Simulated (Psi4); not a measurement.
# HBr (hydrogen bromide) at r2SCAN/cc-pVTZ

What is the vertical singlet–triplet gap of HBr (hydrogen bromide) at r2SCAN/cc-pVTZ? The job is set up through a Python script.

The calculation is run with Psi4 1.11.

3 further runs of the same task are left out: 2 that didn't finish, 1 set aside as unsound or not needed.

**Experimental background.**

NIST CCCBDB quotes, for the gas: dipole moment 0.83 D.

How close the calculation comes is told below.

### 1 The system as given

The species is HBr (2 atoms), meant as a singlet with charge 0. As SMILES, `Br`. The coordinates come from a PBE0-D4/def2-TZVP relaxation.

Bond lengths: Br1–H2 1.420 Å.

### 2 Energy and gradient at r2SCAN/cc-pVTZ

Contents of brh.py:

```python
import psi4

psi4.set_memory(2200000000)
psi4.set_num_threads(1)
psi4.core.set_output_file('run.log', False)

geom = psi4.geometry("""
0 1
Br
H 1 1.420474
symmetry c1
no_reorient
no_com
""")

psi4.set_options({
    'basis': 'cc-pVTZ',
    'puream': True,
    'e_convergence': 1e-09,
    'd_convergence': 1e-08,
    'scf_type': 'pk',
    'dft_radial_points': 99,
    'dft_spherical_points': 590,
})

result, w = psi4.gradient("R2SCAN", return_wfn=True)
print('gradient / Eh bohr^-1')
print(result.np.round(6))
print(f'energy = {w.energy():.10f} Eh')
```

On the command line:

```
$ python brh.py
```

run.log:

```text
[...]
  Running in c1 symmetry.
[...]
  Nuclear repulsion =   13.038747892217669
[...]
  Multiplicity = 1
[...]
  Nalpha       = 18
  Nbeta        = 18
[...]
    Number of basis functions: 57
[...]
   @RKS iter   1: -2574.50234258792852   -1.15610e+00   2.13179e-02 ADIIS/DIIS
[...]
   @RKS iter   9: -2574.78734414723385   -4.09273e-12   1.88112e-09 DIIS
[...]
    Orbital Energies [Eh]
    ---------------------
    Doubly Occupied:
       1A   -482.245503     2A    -62.320181     3A    -56.101838
       4A    -56.098581     5A    -56.098581     6A     -8.647625
       7A     -6.453067     8A     -6.441027     9A     -6.441027
      10A     -2.551908    11A     -2.548351    12A     -2.548351
      13A     -2.539547    14A     -2.539547    15A     -0.759990
      16A     -0.423332    17A     -0.285433    18A     -0.285433
[...]
  @RKS Final Energy: -2574.78734414723385
   => Energetics <=
    Nuclear Repulsion Energy =             13.0387478922176694
    One-Electron Energy =               -3608.5221721467555653
    Two-Electron Energy =                1112.3482549772777475
    DFT Exchange-Correlation Energy =     -91.6521748699735070
    Empirical Dispersion Energy =           0.0000000000000000
    VV10 Nonlocal Energy =                  0.0000000000000000
    Total Energy =                      -2574.7873441472338527
[...]
 Multipole Moments:
 ------------------------------------------------------------------------------------
     Multipole            Electronic (a.u.)      Nuclear  (a.u.)        Total (a.u.)
 ------------------------------------------------------------------------------------
 L = 1.  Multiply by 2.5417464519 to convert [e a0] to [Debye]
 Dipole X            :         -0.0000000            0.0000000           -0.0000000
 Dipole Y            :          0.0000000            0.0000000            0.0000000
 Dipole Z            :         -1.0841626            1.4657920            0.3816294
 Magnitude           :                                                    0.3816294
[...]
  -Total Gradient:
     Atom            X                  Y                   Z
    ------   -----------------  -----------------  -----------------
       1       -0.000000000002    -0.000000000001     0.000029206368
       2       -0.000000000000    -0.000000000000    -0.000185784081
[...]
```

The script printed:

```text
gradient / Eh bohr^-1
[[-0.00e+00 -0.00e+00  2.90e-05]
 [-0.00e+00 -0.00e+00 -1.86e-04]]
energy = -2574.7873441472 Eh
```

Run time: 62 s. Hardware: 1 thread of Intel Xeon at 2.70GHz, shared host; peak memory 1.5 GiB.

### 3 The triplet: the energy at U-r2SCAN/cc-pVTZ

Contents of brh.xyz:

```xyz
2
BrH
Br    -0.603220     0.217960    -0.305050
H      0.603220    -0.217960     0.305050
```

Contents of job.py:

```python
import psi4

psi4.set_memory(2200000000)
psi4.set_num_threads(1)
psi4.core.set_output_file('psi4.out', False)

with open('brh.xyz') as f:
    atoms = ''.join(f.readlines()[2:])
geom = psi4.geometry('0 3\n' + atoms + 'symmetry c1\nno_reorient\nno_com')

psi4.set_options({
    'basis': 'cc-pVTZ',
    'reference': 'uks',
    'puream': True,
    'e_convergence': 1e-09,
    'd_convergence': 1e-08,
    'scf_type': 'pk',
    'dft_radial_points': 99,
    'dft_spherical_points': 590,
    'maxiter': 100,
})

e_tot, wfn = psi4.energy('r2scan', return_wfn=True)
psi4.oeprop(wfn, 'MAYER_INDICES', 'DIPOLE', 'LOWDIN_CHARGES')
print('E =', round(e_tot, 9))
```

On the command line:

```
$ python job.py
```

psi4.out:

```text
[...]
  Running in c1 symmetry.
[...]
  Nuclear repulsion =   13.038750007487819
[...]
  Multiplicity = 3
[...]
  Nalpha       = 19
  Nbeta        = 17
[...]
    Number of basis functions: 57
[...]
   @UKS iter   1: -2574.33783803405095   -9.91591e-01   1.96803e-02 DIIS/ADIIS
[...]
   @UKS iter  24: -2574.55719512511678   -1.81899e-12   4.24815e-09 DIIS
[...]
   @S^2 Observed:                2.005321390E+00
[...]
    Orbital Energies [Eh]
    ---------------------
    Alpha Occupied:
       1A   -482.322653     2A    -62.394618     3A    -56.179536
       4A    -56.174242     5A    -56.172100     6A     -8.724168
       7A     -6.534226     8A     -6.519324     9A     -6.512651
      10A     -2.633250    11A     -2.630161    12A     -2.625450
      13A     -2.614000    14A     -2.613805    15A     -0.837081
      16A     -0.458876    17A     -0.400699    18A     -0.344846
      19A     -0.079615
    Alpha Virtual:
      20A      0.138914    21A      0.204072    22A      0.223465
      23A      0.236514    24A      0.239975    25A      0.267897
[...]
  @UKS Final Energy: -2574.55719512511678
   => Energetics <=
    Nuclear Repulsion Energy =             13.0387500074878186
    One-Electron Energy =               -3605.8527281864999168
    Two-Electron Energy =                1109.9029896000483859
    DFT Exchange-Correlation Energy =     -91.6462065461532234
    Empirical Dispersion Energy =           0.0000000000000000
    VV10 Nonlocal Energy =                  0.0000000000000000
    Total Energy =                      -2574.5571951251167775
[...]
 Multipole Moments:
 ------------------------------------------------------------------------------------
     Multipole            Electronic (a.u.)      Nuclear  (a.u.)        Total (a.u.)
 ------------------------------------------------------------------------------------
 L = 1.  Multiply by 2.5417464519 to convert [e a0] to [Debye]
 Dipole X            :         38.3097227          -38.7573002           -0.4475775
 Dipole Y            :        -13.8423579           14.0040800            0.1617221
 Dipole Z            :         19.3733313          -19.5996725           -0.2263412
 Magnitude           :                                                    0.5269819
[...]
```

On the terminal:

```text
E = -2574.557195125
```

Wall time 49 s (1 thread of Intel Xeon at 2.70GHz, shared host); peak memory 1.5 GiB.

### 4 Outcome

At r2SCAN/cc-pVTZ:

| quantity | value |
| --- | --- |
| singlet: total energy | -2574.78734 Eh |
| singlet: dipole moment | 0.97 D |
| singlet: HOMO energy | -7.77 eV |
| singlet: LUMO energy | -0.72 eV |
| singlet: HOMO–LUMO gap | 7.05 eV |
| singlet: largest force on an atom | 0.010 eV/Å |
| triplet: total energy | -2574.55720 Eh |
| triplet: dipole moment | 1.34 D |
| triplet: HOMO energy (highest over α and β) | -2.17 eV |
| triplet: ⟨S²⟩ | 2.005 |
| vertical energy of the triplet above the singlet | 6.263 eV |

**Reading.** At this shape the triplet lies 6.26 eV (144 kcal/mol) above the singlet. At r2SCAN/cc-pVTZ: Experiment gives 0.83 D for the dipole moment (NIST CCCBDB), so the computed value is 0.14 D (17 %) too high.
